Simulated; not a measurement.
**TiO2: magnetic states**

Aim, for TiO2: find which magnetic order is lowest.

Method: DFT PBE, scalar-relativistic, plane waves, PAW for the base; runs at other levels say so in their headings and inputs.

### 1 The system as given

The structure is tetragonal, space group I4/m (No. 87). Conventional cell: a = 8.702 Å, b = 8.702 Å, c = 3.775 Å, α = 90.00°, β = 90.00°, γ = 90.00°. Ti (site symmetry m) is surrounded by 6 O at 1.80 to 2.26 Å. O (site symmetry m) is surrounded by 4 Ti at 1.95 to 2.26 Å. O (site symmetry m) has 2 Ti at 1.80 to 1.81 Å in its first shell of neighbours.

As a file:

```xyz
12
Lattice="-4.3508 4.3508 1.8876 4.3508 -4.3508 1.8876 4.3508 4.3508 -1.8876" Properties=species:S:1:pos:R:3 pbc="T T T"
Ti    0.0248    2.5433    0.0000
Ti    6.1582    0.0248    0.0000
Ti   -1.8075    4.3259    1.8876
Ti    4.3259    1.8075    1.8876
O     1.3121    4.3409    0.0000
O     2.9620   -2.9441    1.8876
O     4.3606    1.3121    0.0000
O     1.4067    1.3888    0.0000
O     2.9441    2.9620    1.8876
O    -0.0099    3.0387    1.8876
O     1.3888    7.2948    0.0000
O     3.0387    0.0099    1.8876
```

Source of the structure: the Materials Project (structure only). It is taken as it stands there.

### 2 The base input

input.yaml

```yaml
crystal:
  lattice:
    - [-4.3507577183, 4.3507577183, 1.8875555959]
    - [4.3507577183, -4.3507577183, 1.8875555959]
    - [4.3507577183, 4.3507577183, -1.8875555959]
  atoms:
    - { symbol: Ti, position: [0.2922817, 0.00285525, 0.29513695] }
    - { symbol: Ti, position: [0.00285525, 0.7077183, 0.71057354] }
    - { symbol: Ti, position: [0.99714475, 0.2922817, 0.28942646] }
    - { symbol: Ti, position: [0.7077183, 0.99714475, 0.70486305] }
    - { symbol: O, position: [0.49886382, 0.15078472, 0.64964854] }
    - { symbol: O, position: [0.16166201, 0.8403974, 0.00205942] }
    - { symbol: O, position: [0.15078471, 0.50113618, 0.65192089] }
    - { symbol: O, position: [0.15960259, 0.16166201, 0.32126461] }
    - { symbol: O, position: [0.8403974, 0.83833799, 0.67873539] }
    - { symbol: O, position: [0.84921528, 0.49886382, 0.34807911] }
    - { symbol: O, position: [0.83833799, 0.15960259, 0.99794058] }
    - { symbol: O, position: [0.50113618, 0.84921529, 0.35035146] }
basis:
  ecutwfc: 420
kpoints:
  mp_grid: { grid: [8, 8, 8] }
hamiltonian:
  xc: pbe
scf:
  occupations: { method: gaussian, width: 0.02 }
output:
  forces: true
  stress: true
  eigenvalues: true
  populations: true
  write_density: true
  write_potential: true
  elf: true
  volumetric_format: npy
```

Its results, from an earlier run: -1212.8815 eV/atom at zero smearing, pressure 3.20 GPa, largest force 0.192 eV/Å, gap on the mesh 1.64 eV, in 9 SCF cycles and 31 s.

### 3 Start: no spin polarisation, with U = 4 eV

input.yaml

```yaml
crystal:
  lattice:
    - [-4.3507577183, 4.3507577183, 1.8875555959]
    - [4.3507577183, -4.3507577183, 1.8875555959]
    - [4.3507577183, 4.3507577183, -1.8875555959]
  atoms:
    - { symbol: Ti, position: [0.2922817025, 0.0028552475, 0.29513695] }
    - { symbol: Ti, position: [0.0028552475, 0.7077182975, 0.710573545] }
    - { symbol: Ti, position: [0.9971447525, 0.2922817025, 0.289426455] }
    - { symbol: Ti, position: [0.7077182975, 0.9971447525, 0.70486305] }
    - { symbol: O, position: [0.4988638225, 0.150784715, 0.6496485375] }
    - { symbol: O, position: [0.1616620125, 0.840397405, 0.0020594175] }
    - { symbol: O, position: [0.150784715, 0.5011361775, 0.6519208925] }
    - { symbol: O, position: [0.159602595, 0.1616620125, 0.3212646075] }
    - { symbol: O, position: [0.840397405, 0.8383379875, 0.6787353925] }
    - { symbol: O, position: [0.849215285, 0.4988638225, 0.3480791075] }
    - { symbol: O, position: [0.8383379875, 0.159602595, 0.9979405825] }
    - { symbol: O, position: [0.5011361775, 0.849215285, 0.3503514625] }
basis:
  ecutwfc: 420
kpoints:
  mp_grid: { grid: [8, 8, 8] }
hamiltonian:
  xc: pbe
  hubbard: { sites: [{ species: Ti, l: d, u_eff: 4.0 }] }
scf:
  occupations: { method: gaussian, width: 0.05 }
output:
  forces: true
  stress: true
  eigenvalues: true
```

Run with:

```
dft run input.yaml --threads 4 --pin off --max-ram 9216MiB --backend cpu --events-out ev --progress --plain --runs-dir out
```

The log of the run, shortened:

```text
Warning: RAYON_NUM_THREADS=4 ignored (pool sized by the plan → 4); use --threads N
Ti: projections on atomic orbitals take those of the free atom [Ne] 3s2 3p6 3d2 4s2, of charge +0.00 (hamiltonian.pseudopotentials.projection_atoms); the dataset's partial waves leave at most 4.1e-7 of an orbital's norm unspanned inside its sphere
O: projections on atomic orbitals take those of the free atom [He] 2s2 2p4, of charge +0.00 (hamiltonian.pseudopotentials.projection_atoms); the dataset's partial waves leave at most 1.9e-8 of an orbital's norm unspanned inside its sphere
[...]
Pseudopotentials: kind: paw
Pseudopotential: Ti, paw, valence charge 12, recommended cutoff 420 eV (normal), Ti.paw
Pseudopotential: O, paw, valence charge 6, recommended cutoff 420 eV (normal), O.paw
Functional definition: PBE
[...]
Crystal: 12 atoms, lattice volume = 142.919 Å³
Basis set: ecut = 420 eV, 2795 PW (Γ), exchange–correlation on 90×90×90 points (8 copies of the dense FFT grid, shifted against one another)
Bands: 60, of which v1, the nominal top of the filled ones, is band 48 counted from 1 (47 counted from 0)
Symmetry: 8 space group operations
Space group: I4/m (ITA 87), of the structure as read, at distance tolerance 5.2e-5 Å
k-points: 78 of 512
[...]
SCF iter   1: F=—  HF=-14542.473781 eV  |F-HF|=—  |Δ(HF+E_count)|=         —  Δρ=8.49e-2  dr2=1.06e1  ethr=3.10e-3  ⟨swp⟩=5.0  Hψ=17854  notcnv=0
[...]
SCF iter  12: F=-14540.911151 eV  HF=-14540.911151 eV  |F-HF|=4.64e-9  |Δ(HF+E_count)|=   5.44e-9  Δρ=1.61e-6  dr2=3.80e-9  ethr=1.04e-10  ⟨swp⟩=4.0  Hψ=13650  notcnv=0
[...]
SCF converged after 12 iterations
Free energy (F): -14540.911151 eV
[...]
E sigma→0 (E₀):  -14540.911151 eV
Fermi energy:    8.224933 eV
[...]
--- Forces (eV/Å), atoms counted from 1 ---
  atom   1  Ti     0.01222106    -0.21321158     0.00000000
  atom   2  Ti     0.21321158     0.01222106     0.00000000
  atom   3  Ti    -0.21321158    -0.01222106     0.00000000
  atom   4  Ti    -0.01222106     0.21321158     0.00000000
  atom   5  O     -0.05406304     0.02056177     0.00000000
  atom   6  O     -0.02345386    -0.01168311     0.00000000
  atom   7  O     -0.02056177    -0.05406304     0.00000000
  atom   8  O     -0.01168311     0.02345386     0.00000000
[...]
--- Stress (GPa, compression-positive) ---
        5.418892      -0.000000       0.000000
        0.000000       5.418892       0.000000
        0.000000      -0.000000       7.818497
  P = ⅓ Tr σ = 6.2188 GPa (62.188 kbar)
--- Band table (eV; the first three rows and the last of 78) ---
[...]
Occupation matrices written to <dir>
```

It took 33 s on 4 threads of Arm Neoverse N1, shared host; peak memory 1.3 GiB.

This run gives -1211.7426 eV/atom at zero smearing, pressure 6.22 GPa, largest force 0.214 eV/Å and a gap of 2.14 eV on the mesh.

### 4 Magnetic start with U = 4 eV: large parallel starting moments

Edit input.yaml of step 3 so:

```diff
@@ -6,6 +6,6 @@
   atoms:
-    - { symbol: Ti, position: [0.2922817025, 0.0028552475, 0.29513695] }
-    - { symbol: Ti, position: [0.0028552475, 0.7077182975, 0.710573545] }
-    - { symbol: Ti, position: [0.9971447525, 0.2922817025, 0.289426455] }
-    - { symbol: Ti, position: [0.7077182975, 0.9971447525, 0.70486305] }
+    - { symbol: Ti, position: [0.2922817025, 0.0028552475, 0.29513695], spin: 2.5 }
+    - { symbol: Ti, position: [0.0028552475, 0.7077182975, 0.710573545], spin: 2.5 }
+    - { symbol: Ti, position: [0.9971447525, 0.2922817025, 0.289426455], spin: 2.5 }
+    - { symbol: Ti, position: [0.7077182975, 0.9971447525, 0.70486305], spin: 2.5 }
     - { symbol: O, position: [0.4988638225, 0.150784715, 0.6496485375] }
@@ -31 +31,4 @@
   eigenvalues: true
+  populations: true
+magnetization:
+  spin_polarized: true
```

Run with:

```
dft run input.yaml --threads 4 --pin off --max-ram 9216MiB --backend cpu --events-out ev --progress --plain --runs-dir out
```

The log of the run, shortened:

```text
Warning: where an SCF of this run starts from atoms to list the orders of its open shells, Ti (sites 0, 1, 2, 3, from 0) starts with 2.00 μB on its 3d shell, in the place of the 2.50 μB that the deck gives it: its open shells can hold no more by Hund's first rule. To start from spheres of [...]
Warning: RAYON_NUM_THREADS=4 ignored (pool sized by the plan → 4); use --threads N
Ti: projections on atomic orbitals take those of the free atom [Ne] 3s2 3p6 3d2 4s2, of charge +0.00 (hamiltonian.pseudopotentials.projection_atoms); the dataset's partial waves leave at most 4.1e-7 of an orbital's norm unspanned inside its sphere
O: projections on atomic orbitals take those of the free atom [He] 2s2 2p4, of charge +0.00 (hamiltonian.pseudopotentials.projection_atoms); the dataset's partial waves leave at most 1.9e-8 of an orbital's norm unspanned inside its sphere
[...]
[... 4 set-up lines as earlier in the session ...]
[...]
Crystal: 12 atoms, lattice volume = 142.919 Å³
[...]
WARN: the starting moments were not kept: the SCF closed with an absolute magnetisation of 8.7e-6 μB, where they sum to 10 μB in size (4 sites). That is at most 0.1 of that sum. Measured as dr2_m measures the in/out step, that magnetisation stands 8.4e-12 eV from none, at or under the [...]
Fermi energy:    8.224925 eV
[...]
--- Forces (eV/Å), atoms counted from 1 ---
  atom   1  Ti     0.01222100    -0.21321797     0.00000000
  atom   2  Ti     0.21321797     0.01222100     0.00000000
  atom   3  Ti    -0.21321797    -0.01222100     0.00000000
  atom   4  Ti    -0.01222100     0.21321797     0.00000000
  atom   5  O     -0.05406918     0.02056149     0.00000000
  atom   6  O     -0.02345061    -0.01168523     0.00000000
  atom   7  O     -0.02056149    -0.05406918     0.00000000
  atom   8  O     -0.01168523     0.02345061     0.00000000
[...]
--- Stress (GPa, compression-positive) ---
        5.418895      -0.000000       0.000000
        0.000000       5.418895       0.000000
        0.000000       0.000000       7.818642
  P = ⅓ Tr σ = 6.2188 GPa (62.188 kbar)
--- Band table (eV; the first three rows and the last of 156) ---
[...]
Occupation matrices written to <dir>
--- Löwdin populations: 12 sites ---
  site symbol       q [e]    m [muB]
     0     Ti     10.5291    -0.0000
     1     Ti     10.5291    -0.0000
     2     Ti     10.5291    -0.0000
     3     Ti     10.5291    -0.0000
     4      O      6.7733    -0.0000
     5      O      6.6059     0.0000
     6      O      6.7733    -0.0000
     7      O      6.6059     0.0000
     8      O      6.6059     0.0000
     9      O      6.7733    -0.0000
    10      O      6.6059     0.0000
    11      O      6.7733    -0.0000
  spilling = 0.003821 (of n_electrons = 96.000000)
```

Wall time 4.4 min (4 threads of Arm Neoverse N1, shared host); peak memory 3.7 GiB.

Result: -1211.7426 eV/atom at zero smearing, pressure 6.22 GPa, largest force 0.214 eV/Å and a gap of 2.14 eV on the mesh. The moments have vanished. The log warns that the starting moments were lost.

### 5 Which state is lowest with U = 4 eV

All runs keep the base geometry. Energies are extrapolated to zero smearing. Site moments are spin moments in atom-centred spheres that scale with the neighbour distance.

| start | ends | energy above the lowest (meV/atom) | site moments (μB) | gap on the mesh (eV) | pressure (GPa) | CPU time |
| --- | --- | --- | --- | --- | --- | --- |
| no spin | non-magnetic (imposed) | 0.00 | none | 2.14 | 6.2 | 2.2 min |
| large parallel starting moments | non-magnetic | 0.00 | none over 0.05 | 2.14 | 6.2 | 17 min |

### 6 Magnetic start with U = 7 eV: large parallel starting moments

Edit input.yaml of step 4 so:

```diff
@@ -24,3 +24,3 @@
   xc: pbe
-  hubbard: { sites: [{ species: Ti, l: d, u_eff: 4.0 }] }
+  hubbard: { sites: [{ species: Ti, l: d, u_eff: 7.0 }] }
 scf:
```

Run with:

```
dft run input.yaml --threads 4 --pin off --max-ram 9216MiB --backend cpu --events-out ev --progress --plain --runs-dir out
```

The log of the run, shortened:

```text
Warning: where an SCF of this run starts from atoms to list the orders of its open shells, Ti (sites 0, 1, 2, 3, from 0) starts with 2.00 μB on its 3d shell, in the place of the 2.50 μB that the deck gives it: its open shells can hold no more by Hund's first rule. To start from spheres of [...]
Warning: RAYON_NUM_THREADS=4 ignored (pool sized by the plan → 4); use --threads N
Ti: projections on atomic orbitals take those of the free atom [Ne] 3s2 3p6 3d2 4s2, of charge +0.00 (hamiltonian.pseudopotentials.projection_atoms); the dataset's partial waves leave at most 4.1e-7 of an orbital's norm unspanned inside its sphere
O: projections on atomic orbitals take those of the free atom [He] 2s2 2p4, of charge +0.00 (hamiltonian.pseudopotentials.projection_atoms); the dataset's partial waves leave at most 1.9e-8 of an orbital's norm unspanned inside its sphere
[...]
[... 4 set-up lines as earlier in the session ...]
[...]
Crystal: 12 atoms, lattice volume = 142.919 Å³
[...]
WARN: the starting moments were not kept: the SCF closed with an absolute magnetisation of 6.1e-6 μB, where they sum to 10 μB in size (4 sites). That is at most 0.1 of that sum. Measured as dr2_m measures the in/out step, that magnetisation stands 4.6e-12 eV from none, at or under the [...]
Fermi energy:    8.733839 eV
[...]
--- Forces (eV/Å), atoms counted from 1 ---
  atom   1  Ti    -0.00017274    -0.23948558     0.00000000
  atom   2  Ti     0.23948558    -0.00017274     0.00000000
  atom   3  Ti    -0.23948558     0.00017274     0.00000000
  atom   4  Ti     0.00017274     0.23948558     0.00000000
  atom   5  O     -0.17543734     0.02780306     0.00000000
  atom   6  O     -0.04051300     0.03176207     0.00000000
  atom   7  O     -0.02780306    -0.17543734    -0.00000000
  atom   8  O      0.03176207     0.04051300     0.00000000
[...]
--- Stress (GPa, compression-positive) ---
        7.504760      -0.000000       0.000000
        0.000000       7.504760       0.000000
        0.000000       0.000000      11.593713
  P = ⅓ Tr σ = 8.8677 GPa (88.677 kbar)
--- Band table (eV; the first three rows and the last of 156) ---
[...]
Occupation matrices written to <dir>
--- Löwdin populations: 12 sites ---
  site symbol       q [e]    m [muB]
     0     Ti     10.4124     0.0000
     1     Ti     10.4124     0.0000
     2     Ti     10.4124     0.0000
     3     Ti     10.4124     0.0000
     4      O      6.8228    -0.0000
     5      O      6.6617    -0.0000
     6      O      6.8228    -0.0000
     7      O      6.6617    -0.0000
     8      O      6.6617    -0.0000
     9      O      6.8228    -0.0000
    10      O      6.6617    -0.0000
    11      O      6.8228    -0.0000
  spilling = 0.004294 (of n_electrons = 96.000000)
```

It took 5 min on 4 threads of Arm Neoverse N1, shared host; peak memory 3.8 GiB.

This run gives -1210.9338 eV/atom at zero smearing, pressure 8.87 GPa, largest force 0.239 eV/Å and a gap of 2.61 eV on the mesh. The moments have vanished. The log warns that the starting moments were lost.

### 7 Results

```
                                     quantity                                                    value
                 magnetic state with U = 4 eV                non-magnetic from all starts in the table
large parallel starting moments with U = 7 eV  pressure 8.9 GPa, gap on the mesh 2.61 eV, moments lost
```

What this shows: No start in the table with U = 4 eV keeps a moment.
